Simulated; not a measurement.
# DyGaH4: what a guessed cell relaxes into

The task: take a trial cell of DyGaH4 to zero force and stress.

Computed with an electronic-structure code (DFT PBE, scalar-relativistic, plane waves, PAW; 4f electrons in the core of a trivalent norm-conserving potential, unless a step's input says otherwise).

1 further run of the same task is left out (it didn't finish).

## 1. The starting structure

Symmetry: F-43m, No. 216, cubic system. The conventional cell has a = 6.513 Å, b = 6.513 Å, c = 6.513 Å, α = 90.00°, β = 90.00°, γ = 90.00°. Dy (site symmetry -43m) is surrounded by 12 H at 2.70 Å and 4 Ga at 2.82 Å. Around Ga (site symmetry -43m) lie 12 H at 2.70 Å and 4 Dy at 2.82 Å. H (site symmetry 3m) is surrounded by 6 H at 2.28 to 2.33 Å and 3 Ga at 2.70 Å and 3 Dy at 2.70 Å.

Coordinates:

```cif
data_structure
_symmetry_space_group_name_H-M 'P 1'
_symmetry_Int_Tables_number 1
_cell_length_a 4.6053
_cell_length_b 4.6053
_cell_length_c 4.6053
_cell_angle_alpha 60.000
_cell_angle_beta 60.000
_cell_angle_gamma 60.000
_cell_volume 69.06
loop_
_atom_site_label
_atom_site_type_symbol
_atom_site_fract_x
_atom_site_fract_y
_atom_site_fract_z
_atom_site_occupancy
Dy1 Dy 0.00000 0.00000 0.00000 1
Ga1 Ga 0.75000 0.75000 0.75000 1
H1 H 0.87064 0.37645 0.37645 1
H2 H 0.37645 0.37645 0.37645 1
H3 H 0.37645 0.37645 0.87064 1
H4 H 0.37645 0.87064 0.37645 1
```

A structure generator made this guess: species swapped into a database cell of SmCu4Ag (F-43m, No. 216), with Dy on the Sm sites, H on the Cu sites and Ga on the Ag sites. Its size is a rough estimate.

## 2. A first look at the guess

input.yaml reads:

```yaml
crystal:
  lattice:
    - [0.0, 3.25643013, 3.25643013]
    - [3.25643013, 0.0, 3.25643013]
    - [3.25643013, 3.25643013, 0.0]
  atoms:
    - { symbol: Dy, position: [0.0, 0.0, 0.0] }
    - { symbol: Ga, position: [0.75, 0.75, 0.75] }
    - { symbol: H, position: [0.87064087, 0.37645304, 0.37645304] }
    - { symbol: H, position: [0.37645304, 0.37645304, 0.37645304] }
    - { symbol: H, position: [0.37645304, 0.37645304, 0.87064087] }
    - { symbol: H, position: [0.37645304, 0.87064087, 0.37645304] }
basis:
  ecutwfc: 630
kpoints:
  mp_grid: { grid: [4, 4, 4] }
hamiltonian:
  xc: pbe
  pseudopotentials:
    kind: paw
    paw: { Dy: "pseudopotentials/pbe/nc/lanthanide_3plus/Dy.nc.paw" }
scf:
  occupations: { method: gaussian, width: 0.1 }
  lower_state_search: "off"
output:
  forces: true
  stress: true
  eigenvalues: true
```

On the command line:

```sh
dft run input.yaml --threads 1 --pin off --max-ram 2560MiB --backend cpu --events-out ev --progress --plain --runs-dir out
```

Log, cut to the lines that bear on the results:

```text
Warning: RAYON_NUM_THREADS=1 ignored (pool sized by the plan → 1); use --threads N
Dy: read from a norm-conserving record beside PAW files; such a site has no one-centre terms, and under a hybrid no exact exchange with its core (scaled_semilocal), whatever hamiltonian.pseudopotentials.frozen_core_exchange says
[...]
Pseudopotentials: kind: paw
Pseudopotential: Dy, nc, valence charge 11, recommended cutoff 625.861884 eV (normal), <dir>
Pseudopotential: Ga, paw, valence charge 13, recommended cutoff 420 eV (normal), Ga.paw
Pseudopotential: H, paw, valence charge 1, recommended cutoff 420 eV (normal), H.paw
Functional definition: PBE
[...]
Crystal: 6 atoms, lattice volume = 69.065 Å³
Basis set: ecut = 630 eV, 2445 PW (Γ), exchange–correlation on 80×80×80 points (8 copies of the dense FFT grid, shifted against one another)
Bands: 20, of which v1, the nominal top of the filled ones, is band 14 counted from 1 (13 counted from 0)
Symmetry: 24 space group operations
Space group: F-43m (ITA 216), of the structure as read, at distance tolerance 4.1e-5 Å
k-points: 8 of 64 (time reversal used)
[...]
SCF iter   1: F=—  HF=-5025.826889 eV  |F-HF|=—  |Δ(HF+E_count)|=         —  Δρ=5.68e-2  dr2=3.03e0  ethr=3.10e-3  ⟨swp⟩=6.1  Hψ=845  notcnv=0
[...]
SCF iter  10: F=-5024.902853 eV  HF=-5024.902853 eV  |F-HF|=4.62e-8  |Δ(HF+E_count)|=   5.26e-7  Δρ=6.91e-6  dr2=4.50e-8  ethr=3.57e-10  ⟨swp⟩=12.0  Hψ=1150  notcnv=0
[...]
SCF converged after 10 iterations
Free energy (F): -5024.902853 eV
[...]
E sigma→0 (E₀):  -5024.893310 eV
Entropy (-TS):   -0.019086 eV (-3.181 meV/atom)
Fermi energy:    6.981825 eV
[...]
--- Forces (eV/Å), atoms counted from 1 ---
  atom   1  Dy    -0.00000000     0.00000000     0.00000000
  atom   2  Ga     0.00000000    -0.00000000     0.00000000
  atom   3  H     -0.08682027     0.08682027     0.08682027
  atom   4  H     -0.08682027    -0.08682027    -0.08682027
  atom   5  H      0.08682027     0.08682027    -0.08682027
  atom   6  H      0.08682027    -0.08682027     0.08682027
[...]
--- Stress (GPa, compression-positive) ---
       -6.361002       0.000000      -0.000000
       -0.000000      -6.361002       0.000000
       -0.000000       0.000000      -6.361002
  P = ⅓ Tr σ = -6.3610 GPa (-63.610 kbar)
--- Band table (eV; the first three rows and the last of 8) ---
  k-point 0: bands = ["-40.9713", "-16.7107", "-16.7107", "-16.7107", "-8.0028", "-8.0028", "-8.0028", "-7.9945", "-7.9945", "-1.8249", "5.4189", "5.4189", "5.4189", "5.9274", "8.1186", "8.1186", "8.1186", "8.9255", "8.9255", "13.8786"]
[...]
```

Run time: 5.4 s. Hardware: 1 thread of Intel Xeon at 2.50GHz (Skylake/Cascade Lake), shared host; peak memory 0.33 GiB.

Read-out: pressure -6.4 GPa, largest force 0.15 eV/Å, gap on this mesh 0.10 eV. A cheap, loose relaxation comes first.

## 3. Rough relaxation on the coarse mesh

Edit input.yaml of step 2 so:

```diff
@@ -28 +28,6 @@
   eigenvalues: true
+relax:
+  adjacent_minimum: "off"
+  f_tol: 0.04
+  max_steps: 70
+  cell: { stress_tol: 0.4 }
```

On the command line:

```sh
dft run input.yaml --threads 1 --pin off --max-ram 2560MiB --backend cpu --events-out ev --progress --plain --runs-dir out
```

Log:

```text
Warning: RAYON_NUM_THREADS=1 ignored (pool sized by the plan → 1); use --threads N
Dy: read from a norm-conserving record beside PAW files; such a site has no one-centre terms, and under a hybrid no exact exchange with its core (scaled_semilocal), whatever hamiltonian.pseudopotentials.frozen_core_exchange says
Engine: dft, x86_64-unknown-linux-gnu
[... 5 set-up lines as earlier in the session ...]
  parameter kappa = 0.804
  parameter beta = 0.06672455060314922
  exchange = pbe_x(kappa = kappa, mu = beta*pi^2/3)
  correlation = pbe_c(beta = beta)
Crystal: 6 atoms, lattice volume = 69.065 Å³
Basis set: ecut = 630 eV, 2445 PW (Γ), exchange–correlation on 80×80×80 points (8 copies of the dense FFT grid, shifted against one another)
Bands: 20, of which v1, the nominal top of the filled ones, is band 14 counted from 1 (13 counted from 0)
[... 2 set-up lines as earlier in the session ...]
k-points: 8 of 64 (time reversal used)
Non-local potential: Dy, projectors of the file, l = 0: 2, l = 1: 2, l = 2: 2, l = 3: 1
Non-local potential: Ga, projectors of the file, l = 0: 2, l = 1: 2, l = 2: 3, l = 3: 1
Non-local potential: H, projectors of the file, l = 0: 2, l = 1: 1
PAW form: soft (Blöchl's): semilocal exchange-correlation on the pseudo side does not see the compensation charge
PAW one-centre angular grid: Ga, 590 points (default); XC on 64 Gauss nodes
PAW one-centre angular grid: H, 110 points (default); XC on 64 Gauss nodes
Initial density: superposition of atomic densities (chi_scale 0.1, normalization cell, long waves kept (reshape's long-wave potential 0.00 eV rms))
Initial wavefunctions: pseudopotential atomic-orbital guess
Functional: x = pbe(κ = 0.804, μ = 0.2195149727645171), c = pbe(β = 0.06672455060314922)
SCF iter   1: F=—  HF=-5025.826889 eV  |F-HF|=—  |Δ(HF+E_count)|=         —  Δρ=5.68e-2  dr2=3.03e0  ethr=3.10e-3  ⟨swp⟩=6.1  Hψ=845  notcnv=0
preconditioner: auto → none  [insulator: Δε(μ)=0.687 eV  Ē_g=10.590 eV  σ=0.100 eV  W_gap=1.00  n_scr=14 (ndim 8)  ℏωp=20.0 eV  f_vac=0.000  D(μ)=0.00/eV (n_scr^D=0)  ε∞_Penn≈4.6]
SCF iter   2: F=—  HF=-5025.171962 eV  |F-HF|=—  |Δ(HF+E_count)|=   6.55e-1  Δρ=2.79e-2  dr2=9.82e-1  ethr=3.10e-3  ⟨swp⟩=3.9  Hψ=403  notcnv=0  defer=12
SCF iter   3: F=—  HF=-5024.905041 eV  |F-HF|=—  |Δ(HF+E_count)|=   2.67e-1  Δρ=7.65e-3  dr2=5.09e-2  ethr=3.10e-3  ⟨swp⟩=3.0  Hψ=336  notcnv=0  defer=11
SCF iter   4: F=—  HF=-5024.900621 eV  |F-HF|=—  |Δ(HF+E_count)|=   4.42e-3  Δρ=3.18e-3  dr2=7.00e-3  ethr=1.82e-4  ⟨swp⟩=3.2  Hψ=321  notcnv=0  defer=10
SCF iter   5: F=—  HF=-5024.902001 eV  |F-HF|=—  |Δ(HF+E_count)|=   1.38e-3  Δρ=1.68e-3  dr2=2.16e-3  ethr=2.50e-5  ⟨swp⟩=2.8  Hψ=232  notcnv=0  defer=10
SCF iter   6: F=—  HF=-5024.903204 eV  |F-HF|=—  |Δ(HF+E_count)|=   1.20e-3  Δρ=1.18e-3  dr2=1.82e-3  ethr=7.72e-6  ⟨swp⟩=3.0  Hψ=262  notcnv=0  defer=10
SCF iter   7: F=—  HF=-5024.902946 eV  |F-HF|=—  |Δ(HF+E_count)|=   2.58e-4  Δρ=6.45e-4  dr2=5.56e-4  ethr=6.49e-6  ⟨swp⟩=1.2  Hψ=161  notcnv=0  defer=10
SCF iter   8: F=—  HF=-5024.902853 eV  |F-HF|=—  |Δ(HF+E_count)|=   9.29e-5  Δρ=1.39e-4  dr2=2.68e-5  ethr=1.98e-6  ⟨swp⟩=1.9  Hψ=190  notcnv=0  defer=10
SCF iter   9: F=—  HF=-5024.902854 eV  |F-HF|=—  |Δ(HF+E_count)|=   7.13e-7  Δρ=5.72e-5  dr2=2.78e-6  ethr=9.56e-8  ⟨swp⟩=3.4  Hψ=282  notcnv=0  defer=10
SCF iter  10: F=-5024.902853 eV  HF=-5024.902853 eV  |F-HF|=4.62e-8  |Δ(HF+E_count)|=   5.26e-7  Δρ=6.91e-6  dr2=4.50e-8  ethr=3.57e-10  ⟨swp⟩=12.0  Hψ=1150  notcnv=0
SCF 1 converged in 10 iterations: F = -5024.902853 eV  dr2 = 4.50e-8
relax step   1: F+E_penalty+E_count = -5024.90285312 eV  Δ(F+E_penalty+E_count) = +0.000e0 eV  max|allowed force component| = 8.682e-2 eV/Å  Δτ_max = 0.0000 Å  P = -6.361 GPa  Ω = 69.065 Å³  (10 SCF iters, dr2 threshold 1.00e-7 eV, accepted)
Crystal: 6 atoms, lattice volume = 59.453 Å³
Basis set: ecut = 630 eV, 2109 PW (Γ), exchange–correlation on 80×80×80 points (8 copies of the dense FFT grid, shifted against one another)
Initial density: handed on by an earlier stage of this run
Initial wavefunctions: those handed on with the density
iter 1 solved again at ethr=2.32e-4 eV; its pass at ethr=3.10e-3 eV (dr2=6.49e-2 eV) is discarded
SCF iter   1: F=—  HF=-5025.113507 eV  |F-HF|=—  |Δ(HF+E_count)|=         —  Δρ=8.75e-3  dr2=6.58e-2  ethr=2.32e-4  ⟨swp⟩=2.1  Hψ=1195  notcnv=0
preconditioner: auto → none  [insulator: Δε(μ)=0.136 eV  Ē_g=15.869 eV  σ=0.100 eV  W_gap=0.66  n_scr=14 (ndim 8)  ℏωp=24.6 eV  f_vac=0.000  D(μ)=2.95/eV (n_scr^D=26)  ε∞_Penn≈3.4]
SCF iter   2: F=—  HF=-5025.092198 eV  |F-HF|=—  |Δ(HF+E_count)|=   2.13e-2  Δρ=3.85e-3  dr2=7.28e-3  ethr=2.32e-4  ⟨swp⟩=3.4  Hψ=359  notcnv=0
SCF iter   3: F=—  HF=-5025.090111 eV  |F-HF|=—  |Δ(HF+E_count)|=   2.09e-3  Δρ=2.06e-3  dr2=1.85e-3  ethr=2.60e-5  ⟨swp⟩=2.5  Hψ=276  notcnv=0
SCF iter   4: F=—  HF=-5025.089951 eV  |F-HF|=—  |Δ(HF+E_count)|=   1.60e-4  Δρ=6.92e-4  dr2=1.65e-4  ethr=6.61e-6  ⟨swp⟩=2.2  Hψ=265  notcnv=0
SCF iter   5: F=—  HF=-5025.089937 eV  |F-HF|=—  |Δ(HF+E_count)|=   1.44e-5  Δρ=2.83e-4  dr2=4.29e-5  ethr=5.88e-7  ⟨swp⟩=2.5  Hψ=268  notcnv=0
SCF iter   6: F=—  HF=-5025.089935 eV  |F-HF|=—  |Δ(HF+E_count)|=   1.83e-6  Δρ=5.38e-5  dr2=1.91e-6  ethr=1.53e-7  ⟨swp⟩=2.4  Hψ=259  notcnv=0
SCF iter   7: F=-5025.089935 eV  HF=-5025.089935 eV  |F-HF|=9.43e-8  |Δ(HF+E_count)|=   1.72e-7  Δρ=1.30e-5  dr2=4.04e-8  ethr=2.14e-9  ⟨swp⟩=9.1  Hψ=935  notcnv=0
SCF 2 converged in 7 iterations: F = -5025.089935 eV  dr2 = 4.04e-8
relax step   2: F+E_penalty+E_count = -5025.08993488 eV  Δ(F+E_penalty+E_count) = -1.871e-1 eV  max|allowed force component| = 3.089e-2 eV/Å  Δτ_max = 0.0472 Å  P = +1.791 GPa  Ω = 59.453 Å³  energy of the carried Pulay correction = +3.317e-3 eV  (7 SCF iters, dr2 threshold 6.00e-7 eV, accepted)
Crystal: 6 atoms, lattice volume = 61.313 Å³
Basis set: ecut = 630 eV, 2229 PW (Γ), exchange–correlation on 80×80×80 points (8 copies of the dense FFT grid, shifted against one another)
iter 1 solved again at ethr=1.07e-5 eV; its pass at ethr=3.10e-3 eV (dr2=2.98e-3 eV) is discarded
SCF iter   1: F=—  HF=-5025.101731 eV  |F-HF|=—  |Δ(HF+E_count)|=         —  Δρ=1.94e-3  dr2=2.88e-3  ethr=1.07e-5  ⟨swp⟩=1.6  Hψ=1068  notcnv=0
preconditioner: auto → Kerker (q_TF=auto, 2.394 Å⁻¹)  [metal: Δε(μ)=0.035 eV  Ē_g=15.994 eV  σ=0.100 eV  W_gap=0.20  n_scr=14 (ndim 8)  ℏωp=24.2 eV  f_vac=0.000  D(μ)=4.45/eV (n_scr^D=58)]
SCF iter   2: F=—  HF=-5025.101075 eV  |F-HF|=—  |Δ(HF+E_count)|=   6.56e-4  Δρ=1.01e-3  dr2=8.71e-4  ethr=1.03e-5  ⟨swp⟩=2.0  Hψ=205  notcnv=0
SCF iter   3: F=—  HF=-5025.100882 eV  |F-HF|=—  |Δ(HF+E_count)|=   1.93e-4  Δρ=4.68e-4  dr2=1.42e-4  ethr=3.11e-6  ⟨swp⟩=2.2  Hψ=241  notcnv=0
SCF iter   4: F=—  HF=-5025.100816 eV  |F-HF|=—  |Δ(HF+E_count)|=   6.56e-5  Δρ=1.54e-4  dr2=9.32e-6  ethr=5.08e-7  ⟨swp⟩=2.6  Hψ=276  notcnv=0
SCF iter   5: F=—  HF=-5025.100821 eV  |F-HF|=—  |Δ(HF+E_count)|=   4.71e-6  Δρ=4.48e-5  dr2=9.72e-7  ethr=3.33e-8  ⟨swp⟩=2.0  Hψ=242  notcnv=0
SCF iter   6: F=-5025.100821 eV  HF=-5025.100821 eV  |F-HF|=1.15e-8  |Δ(HF+E_count)|=   1.45e-7  Δρ=9.90e-6  dr2=4.23e-8  ethr=2.14e-9  ⟨swp⟩=8.6  Hψ=883  notcnv=0
SCF 3 converged in 6 iterations: F = -5025.100821 eV  dr2 = 4.23e-8
relax step   3: F+E_penalty+E_count = -5025.10082124 eV  Δ(F+E_penalty+E_count) = -1.089e-2 eV  max|allowed force component| = 6.534e-3 eV/Å  Δτ_max = 0.0222 Å  P = -0.215 GPa  Ω = 61.313 Å³  energy of the carried Pulay correction = +2.637e-3 eV  (6 SCF iters, dr2 threshold 6.00e-7 eV, accepted)
Initial wavefunctions: pseudopotential atomic-orbital guess (no wavefunctions were taken with the density)
iter 1 solved again at ethr=2.84e-8 eV; its pass at ethr=3.10e-3 eV (dr2=7.95e-6 eV) is discarded
SCF iter   1: F=—  HF=-5025.099520 eV  |F-HF|=—  |Δ(HF+E_count)|=         —  Δρ=1.55e-4  dr2=1.14e-6  ethr=2.84e-8  ⟨swp⟩=5.2  Hψ=1447  notcnv=0
preconditioner: auto → Kerker (q_TF=auto, 2.394 Å⁻¹)  [metal: Δε(μ)=0.044 eV  Ē_g=15.950 eV  σ=0.100 eV  W_gap=0.24  n_scr=14 (ndim 8)  ℏωp=24.2 eV  f_vac=0.000  D(μ)=4.38/eV (n_scr^D=58)]
SCF iter   2: F=—  HF=-5025.099529 eV  |F-HF|=—  |Δ(HF+E_count)|=   9.77e-6  Δρ=8.19e-5  dr2=3.77e-7  ethr=4.07e-9  ⟨swp⟩=2.4  Hψ=268  notcnv=0
SCF iter   3: F=—  HF=-5025.099530 eV  |F-HF|=—  |Δ(HF+E_count)|=   1.06e-6  Δρ=9.52e-6  dr2=1.25e-8  ethr=1.35e-9  ⟨swp⟩=2.0  Hψ=276  notcnv=0
SCF iter   4: F=-5025.099530 eV  HF=-5025.099530 eV  |F-HF|=3.70e-10  |Δ(HF+E_count)|=   2.14e-8  Δρ=2.48e-6  dr2=2.04e-9  ethr=1.37e-11  ⟨swp⟩=9.5  Hψ=882  notcnv=0
SCF 4 converged in 4 iterations: F = -5025.099530 eV  dr2 = 2.04e-9
relax step   4: F+E_penalty+E_count = -5025.09953033 eV  Δ(F+E_penalty+E_count) = +1.291e-3 eV  max|allowed force component| = 6.516e-3 eV/Å  Δτ_max = 0.0000 Å  P = -0.264 GPa  Ω = 61.313 Å³  stress off target by 2.64e-1 GPa  SCF on the basis re-selected at this cell (its energy is not comparable with the rows above)  (4 SCF iters)
basis re-selected at this cell: Δ(F+E_penalty+E_count) = +1.291e-3 eV, ΔP = -0.049 GPa vs the last step (what re-selecting the basis moved, of the pressure what is left beyond the Pulay correction that the steps carried, after the strain that the cell walked since its last selection, with what the two solves' SCF thresholds leave and, on support functions, any second-order correction that the steps lacked; it is no measure of the basis error at this ecutwfc). This SCF's stress stands 2.64e-1 GPa from its target on what of the cell is left free (relax.cell.stress_tol is 4.00e-1 GPa) and its largest allowed force component is 6.52e-3 eV/Å (relax.f_tol is 4.00e-2 eV/Å): within both
SCF converged after 4 iterations
Free energy (F): -5025.099530 eV
Harris-Foulkes:  -5025.099530 eV  (|F-HF|=3.70e-10)
Internal energy: -5025.077624 eV  (E = F + TS)
E sigma→0 (E₀):  -5025.088577 eV
Entropy (-TS):   -0.021906 eV (-3.651 meV/atom)
Fermi energy:    8.289156 eV
--- Per-component energies (eV) ---
  E_band       = -190.341834
  E_kinetic    = 452.295040
  E_local      = -2681.557950  (includes V_loc(G=0)·N_el)
  E_nonlocal   = 448.862589
  E_hartree    = 1148.646381
  E_xc         = -402.807015
  E_vxc        = -305.180480  (∫ρ·V_xc dr)
  E_paw        = -1983.901676  (= ΣΔE_a)
  E_vpaw       = -402.051941  (= ΣTr[D̂ρ^β])
  E_aug_tail   = -0.000057  (compensation charges beyond the density's cutoff)
  E_ewald      = -2006.614938
  E_smearing   = -0.021906  (= −TS)
  E_closure    = 0.000000  (closes the sum)
  Σ components = -5025.099530   (vs F -5025.099530, Δ=0.00e0)
--- Forces (eV/Å), atoms counted from 1 ---
  atom   1  Dy    -0.00000000    -0.00000000    -0.00000000
  atom   2  Ga     0.00000000     0.00000000     0.00000000
  atom   3  H     -0.00651577     0.00651577     0.00651577
  atom   4  H     -0.00651577    -0.00651577    -0.00651577
  atom   5  H      0.00651577     0.00651577    -0.00651577
  atom   6  H      0.00651577    -0.00651577     0.00651577
  max |Σ_I F_I| component: 3.21e-17 eV/Å
--- Stress (GPa, compression-positive) ---
       -0.263770      -0.000000      -0.000000
       -0.000000      -0.263770       0.000000
       -0.000000       0.000000      -0.263770
  P = ⅓ Tr σ = -0.2638 GPa (-2.638 kbar)
--- Band table (eV; the first three rows and the last of 8) ---
  k-point 0: bands = ["-39.1924", "-15.0143", "-15.0143", "-15.0143", "-6.7520", "-6.7520", "-6.7469", "-6.7469", "-6.7469", "-1.1773", "6.4238", "6.4238", "6.4238", "7.3540", "9.6312", "9.6312", "9.6312", "10.3672", "10.3672", "15.7725"]
  k-point 1: bands = ["-39.1909", "-15.0668", "-15.0200", "-15.0200", "-6.7662", "-6.7605", "-6.7605", "-6.7420", "-6.7420", "-0.3563", "4.1219", "6.4968", "6.4968", "7.8678", "8.6935", "8.6935", "11.4704", "12.6046", "12.6046", "13.4147"]
  k-point 2: bands = ["-39.1894", "-15.1179", "-15.0256", "-15.0256", "-6.7865", "-6.7600", "-6.7600", "-6.7460", "-6.7460", "1.3054", "2.1028", "6.2383", "6.2383", "7.6745", "9.6637", "9.6637", "10.3698", "11.7632", "11.7632", "15.5033"]
  k-point 7: bands = ["-39.1884", "-15.0846", "-15.0775", "-15.0474", "-6.7800", "-6.7784", "-6.7768", "-6.7441", "-6.7396", "2.3776", "3.1789", "3.4234", "5.1579", "8.1846", "9.1299", "10.7340", "10.7590", "13.1534", "13.2129", "14.0580"]
--- Relaxed structure (3 steps of the walk, 3 accepted, 1 SCFs on fresh bases) ---
  F+E_penalty+E_count = -5025.09953033 eV   max|allowed force component| = 6.516e-3 eV/Å   (the final SCF, on the basis selected at the relaxed cell)
  cell:  # Å, volume = 61.3127 Å³
    - [5.6049092361851485e-34, 3.129729595501495, 3.129729595501495]
    - [3.129729595501495, 6.980659685066956e-33, 3.129729595501495]
    - [3.129729595501495, 3.129729595501495, 7.846872930659209e-33]
  atoms:
    - { symbol: Dy, position: [-5.488965960560876e-17, -5.58662893030573e-17, -5.577750478510743e-17] }
    - { symbol: Ga, position: [0.7500000000000001, 0.7500000000000001, 0.7500000000000001] }
    - { symbol: H, position: [0.8890833541975952, 0.37030554860080145, 0.37030554860080145] }
    - { symbol: H, position: [0.37030554860080145, 0.37030554860080145, 0.37030554860080145] }
    - { symbol: H, position: [0.37030554860080145, 0.37030554860080145, 0.8890833541975952] }
    - { symbol: H, position: [0.37030554860080145, 0.8890833541975952, 0.37030554860080145] }
```

Run time: 20 s. Hardware: 1 thread of Intel Xeon at 2.50GHz (Skylake/Cascade Lake), shared host; peak memory 0.35 GiB.

The steps of the relaxation:

| step | energy from step 1 (eV/cell) | largest force component (eV/Å) | pressure (GPa) | volume (Å³) |
| --- | --- | --- | --- | --- |
| 1 | 0.0000 | 0.0868 | -6.36 | 69.06 |
| 2 | -0.1871 | 0.0309 | 1.79 | 59.45 |
| 3 | -0.1980 | 0.0065 | -0.21 | 61.31 |
| 4 | -0.1967 | 0.0065 | -0.26 | 61.31 |

Step 1 is the start. Step 4 repeats the geometry before it on a plane-wave basis chosen anew for that cell, so its energy need not be comparable with the rows above.

Lengths and angles in the start's conventional setting:

|  | before | after | change |
| --- | --- | --- | --- |
| a (Å) | 6.513 | 6.259 | -3.9 % |
| b (Å) | 6.513 | 6.259 | -3.9 % |
| c (Å) | 6.513 | 6.259 | -3.9 % |
| volume (Å³/atom) | 11.51 | 10.22 | -11.2 % |
| shortest distance (Å) | 2.276 | 2.130 | -6.4 % |
| space group (0.01 Å) | F-43m | F-43m | same |

The run keeps the 24 symmetry operations of the start, so it could not have lowered the symmetry.

(Part 1 of 2 ends here.)
